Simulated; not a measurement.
# ClFGeH4SSi: a spread of methods and bases, part 2 of 2

Gaussian basis; the settings change from run to run. Earlier steps stand in the parts before.

## (8) wB97M-V/x2c-TZVPPall

This run has charge +1, multiplicity 2, atoms shaken by 0.08 Å.

Contents of in.yaml:

```yaml
crystal:
  periodic: [false, false, false]
  atoms:
    - {symbol: F, position_ang: [2.839423, -0.912918, -0.540171]}
    - {symbol: Si, position_ang: [1.591000, -0.551452, 0.138502]}
    - {symbol: Cl, position_ang: [1.775043, 1.403621, 0.734213]}
    - {symbol: S, position_ang: [0.023040, -0.560408, -1.424315]}
    - {symbol: Ge, position_ang: [-1.621914, 0.315557, -0.192117]}
    - {symbol: H, position_ang: [1.298325, -1.219760, 1.335034]}
    - {symbol: H, position_ang: [-1.337106, -0.006419, 1.479349]}
    - {symbol: H, position_ang: [-3.020450, -0.365879, -0.971948]}
    - {symbol: H, position_ang: [-1.555816, 1.839688, -0.378622]}
basis:
  gaussian: {orbitals: x2c-TZVPPall}
total_charge: 1
magnetization: {spin_polarized: true, initial_magnetization: 1}
hamiltonian: {xc: {name: wB97M-V}}
output: {forces: true}
```

Launch:

```
dft run in.yaml --threads 4 --pin off --events-out ev --progress --plain --max-ram 10444MiB
```

The program printed:

```text
Functional definition: wB97M-V
  name "wB97M-V"
  cite "Mardirossian & Head-Gordon, J. Chem. Phys. 144, 214110 (2016) doi:10.1063/1.4952647"
  cite "Becke, J. Chem. Phys. 107, 8554 (1997) doi:10.1063/1.475007"
  cite "Vydrov & Van Voorhis, J. Chem. Phys. 133, 244103 (2010) doi:10.1063/1.3521275"
  # Of w^i u^j: cxij and so on, Table III.
  parameter omega = 0.3/bohr
  parameter cx = 0.15
  parameter cx01 = 1.007
  parameter cx10 = 0.259
  parameter css00 = 0.443
  parameter css04 = -1.437
  parameter css10 = -4.535
  parameter css20 = -3.390
  parameter css43 = 4.278
  parameter cos00 = 1.000
  parameter cos10 = 1.358
  parameter cos20 = 2.924
  parameter cos21 = -8.812
  parameter cos60 = -1.390
  parameter cos61 = 9.142
  parameter b = 6.0
  parameter c = 0.01
  gx(w, u) = 1 - cx + cx01*u + cx10*w
  gss(w, u) = css00 + css04*u^4 + css10*w + css20*w^2 + css43*w^4*u^3
  gos(w, u) = cos00 + cos10*w + (cos20 + cos21*u)*w^2 + (cos60 + cos61*u)*w^6
  exchange = spin_sum(e_x_unif_sr(omega)*gx(b97_w, b97_u_x)) + cx*exact_x_sr(omega) + exact_x_lr(omega)
  correlation = spin_sum(e_c_pw_mod_same_spin*gss(b97_w, b97_u_same))
      + integral(e_c_pw_mod_opposite_spin*gos(b97_w_opposite, b97_u_opposite)) + vv10(b, c)
1691 factors; their error is unknown
316 factors; integrals over basis functions are off by at most 1.2e-5 eV
mean field evaluation 1: about -91199.2157 eV, gradient 4.0e1 eV
mean field evaluation 2: about -91199.2384 eV, gradient 4.5e1 eV
mean field evaluation 4: about -91204.4657 eV, gradient 1.6e0 eV
mean field evaluation 8: about -91204.5598 eV, gradient 3.0e-1 eV
mean field evaluation 16: about -91204.6838 eV, gradient 7.9e-3 eV
mean field evaluation 32: about -91203.9363 eV, gradient 4.5e0 eV
mean field -91204.68380587 eV, -3351.7103091106 hartree, gradient 4.2e-5 eV, S^2 0.753785; 2 other end points of the search recorded, 0 dependent functions left out
the calculation of the forces begins
reference -91204.68385620 eV, -3351.7103109602 hartree; 46, 45 occupied and 215, 216 virtual orbitals, 1691 factors
Total energy: -91204.68385620 eV, -3351.7103109602 hartree
Relativity: scalar
Atom 0 at     2.839423    -0.912918    -0.540171 Å, force     4.215258    -1.748636    -2.631631 eV/Å
Atom 1 at     1.591000    -0.551452     0.138502 Å, force    -3.005361     3.254540     2.430558 eV/Å
Atom 2 at     1.775043     1.403621     0.734213 Å, force    -0.407111    -0.410006    -0.486131 eV/Å
Atom 3 at     0.023040    -0.560408    -1.424315 Å, force     0.517073    -0.212979    -0.314017 eV/Å
Atom 4 at    -1.621914     0.315557    -0.192117 Å, force    -2.668108    -0.443656     1.770199 eV/Å
Atom 5 at     1.298325    -1.219760     1.335034 Å, force    -0.604388    -1.143292     0.653733 eV/Å
Atom 6 at    -1.337106    -0.006419     1.479349 Å, force    -0.329846     0.167439    -2.443774 eV/Å
Atom 7 at    -3.020450    -0.365879    -0.971948 Å, force     2.114540     0.871239     1.236391 eV/Å
Atom 8 at    -1.555816     1.839688    -0.378622 Å, force     0.167943    -0.334651    -0.215328 eV/Å
Dipole moment:    -0.553296    -0.345588    -0.135550 e Å
```

Wall time 40 s (4 threads of Arm Neoverse V1, shared host); peak memory 1.8 GiB.

Largest force 5.268 eV/Å, ⟨S²⟩ 0.754.

## (9) SVWN5/def2-TZVPP

Options: charge +1, multiplicity 2, relativity set to none.

Contents of in.yaml:

```yaml
crystal:
  periodic: [false, false, false]
  atoms:
    - {symbol: F, position_ang: [2.860749, -1.037817, -0.605833]}
    - {symbol: Si, position_ang: [1.523797, -0.505121, 0.061805]}
    - {symbol: Cl, position_ang: [1.861292, 1.401429, 0.715583]}
    - {symbol: S, position_ang: [0.027628, -0.591499, -1.407862]}
    - {symbol: Ge, position_ang: [-1.593981, 0.365360, -0.191890]}
    - {symbol: H, position_ang: [1.230730, -1.326311, 1.249652]}
    - {symbol: H, position_ang: [-1.386484, -0.012036, 1.281861]}
    - {symbol: H, position_ang: [-2.897722, -0.224259, -0.738192]}
    - {symbol: H, position_ang: [-1.537307, 1.883955, -0.382224]}
basis:
  gaussian: {orbitals: def2-TZVPP}
total_charge: 1
magnetization: {spin_polarized: true, initial_magnetization: 1}
hamiltonian: {xc: {name: SVWN5}, pseudopotentials: {relativity: none}}
```

Same command.

The program printed:

```text
Functional definition: SVWN5
  name "SVWN5"
  cite "Dirac, Proc. Camb. Phil. Soc. 26, 376 (1930) doi:10.1017/S0305004100016108"
  cite "Slater, Phys. Rev. 81, 385 (1951) doi:10.1103/PhysRev.81.385"
  cite "Vosko, Wilk & Nusair, Can. J. Phys. 58, 1200 (1980) doi:10.1139/p80-159"
  exchange = slater_x
  correlation = vwn5_c
1616 factors; their error is unknown
mean field evaluation 1: about -90313.3903 eV, gradient 5.0e1 eV
mean field evaluation 2: about -90198.0776 eV, gradient 1.7e2 eV
mean field evaluation 4: about -90319.5620 eV, gradient 1.6e1 eV
mean field evaluation 8: about -90320.8422 eV, gradient 1.0e0 eV
mean field evaluation 16: about -90320.8123 eV, gradient 9.9e-3 eV
mean field evaluation 32: about -90317.5195 eV, gradient 1.5e1 eV
mean field evaluation 64: about -90320.6696 eV, gradient 4.2e0 eV
mean field -90320.81234957 eV, -3319.2286322013 hartree, gradient 1.0e-5 eV, S^2 0.751772; 8 other end points of the search recorded, 0 dependent functions left out
reference -90320.81238950 eV, -3319.2286336686 hartree; 46, 45 occupied and 215, 216 virtual orbitals, 1616 factors
Total energy: -90320.81238950 eV, -3319.2286336686 hartree
```

Run time: 7.5 s. Hardware: 4 threads of Arm Neoverse V1, shared host; peak memory 0.59 GiB.

⟨S²⟩ 0.752.

## (10) B3LYP/aug-pcseg-2

This run has finite nuclei, D3(BJ) with three-body dispersion.

Edit in.yaml of step 9 so:

```diff
@@ -13,5 +13,3 @@
 basis:
-  gaussian: {orbitals: def2-TZVPP}
-total_charge: 1
-magnetization: {spin_polarized: true, initial_magnetization: 1}
-hamiltonian: {xc: {name: SVWN5}, pseudopotentials: {relativity: none}}
+  gaussian: {orbitals: aug-pcseg-2, nuclear_model: gaussian}
+hamiltonian: {xc: {name: B3LYP}, dispersion: d3bjatm}
```

The command is unchanged.

The program printed:

```text
Functional definition: B3LYP
  name "B3LYP"
  cite "Stephens, Devlin, Chabalowski & Frisch, J. Phys. Chem. 98, 11623 (1994) doi:10.1021/j100096a001"
  cite "Becke, Phys. Rev. A 38, 3098 (1988) doi:10.1103/PhysRevA.38.3098"
  cite "Lee, Yang & Parr, Phys. Rev. B 37, 785 (1988) doi:10.1103/PhysRevB.37.785"
  cite "Vosko, Wilk & Nusair, Can. J. Phys. 58, 1200 (1980) doi:10.1139/p80-159"
  parameter a0 = 0.2
  parameter ax = 0.72
  parameter ac = 0.81
  exchange = (1 - a0 - ax)*slater_x + ax*b88_x + a0*exact_x
  correlation = (1 - ac)*vwn_rpa_c + ac*lyp_c
1914 factors; their error is unknown
mean field evaluation 1: about -90544.3313 eV, gradient 4.0e1 eV
mean field evaluation 2: about -90541.9689 eV, gradient 5.9e1 eV
mean field evaluation 4: about -90546.7834 eV, gradient 1.7e0 eV
mean field evaluation 8: about -90546.7892 eV, gradient 3.0e-2 eV
mean field evaluation 16: about -90547.1217 eV, gradient 1.9e-4 eV
mean field -90547.12167518 eV, -3327.5453465193 hartree, gradient 4.2e-5 eV, S^2 0.000000; 0 other end points of the search recorded, 0 dependent functions left out
reference -90547.12202584 eV, -3327.5453594058 hartree; 46, 46 occupied and 301, 301 virtual orbitals, 1914 factors
Total energy: -90547.67337520 eV, -3327.5656211213 hartree
```

It took 10 s on 4 threads of Arm Neoverse V1, shared host; peak memory 1.2 GiB.

## (11) All runs side by side

| level | charge | multiplicity | geometry | functions | energy (eV) | time |
| --- | --- | --- | --- | --- | --- | --- |
| B2PLYP/6-31G | 1 | 2 | shaken, point charge | 85 | -90487.891 | 9 s |
| r2SCANh/6-31G | 0 | 1 | relaxed | 85 | -90520.750 | 9.5 s |
| CAM-B3LYP/cc-pVDZ | 0 | 1 | shaken | 115 | -90542.417 | 2.3 s |
| r2SCAN50/aug-cc-pVDZ | 1 | 2 | relaxed | 176 | -90524.456 | 22 s |
| SPW92/ANO-RCC-VTZP | 0 | 1 | relaxed | 231 | -91006.374 | 95 s |
| MP2/cc-pVTZ-DK | 0 | 1 | shaken | 231 | -91136.676 | 4.3 s |
| wB97M-V/x2c-TZVPPall | 1 | 2 | shaken | 261 | -91204.684 | 40 s |
| SVWN5/def2-TZVPP | 1 | 2 | relaxed | 261 | -90320.812 | 7.5 s |
| B3LYP/aug-pcseg-2 | 0 | 1 | relaxed | 347 | -90547.673 | 10 s |

## (12) What came out

What follows sums up all 2 parts.

| quantity | value |
| --- | --- |
| runs | 9 |
| quickest | CAM-B3LYP/cc-pVDZ, 2.3 s |
| slowest | SPW92/ANO-RCC-VTZP, 95 s |
| spread of total energies, same state and geometry | 485.6 eV |

What this shows: Run time spans a factor of 41, from CAM-B3LYP/cc-pVDZ to SPW92/ANO-RCC-VTZP. The jobs differ in tasks and options as well as level. The totals spread over 486 eV; they can't be compared across methods or bases. Some of these runs are scalar-relativistic and others not, which shifts the totals of all-electron atoms past neon by eV; core potentials, where a basis has them, take the core out of the total altogether. At the PBE0-D4/def2-TZVP geometry and in the same state, runs without warnings or point charges leave forces up to 3.79 eV/Å (r2SCANh/6-31G).
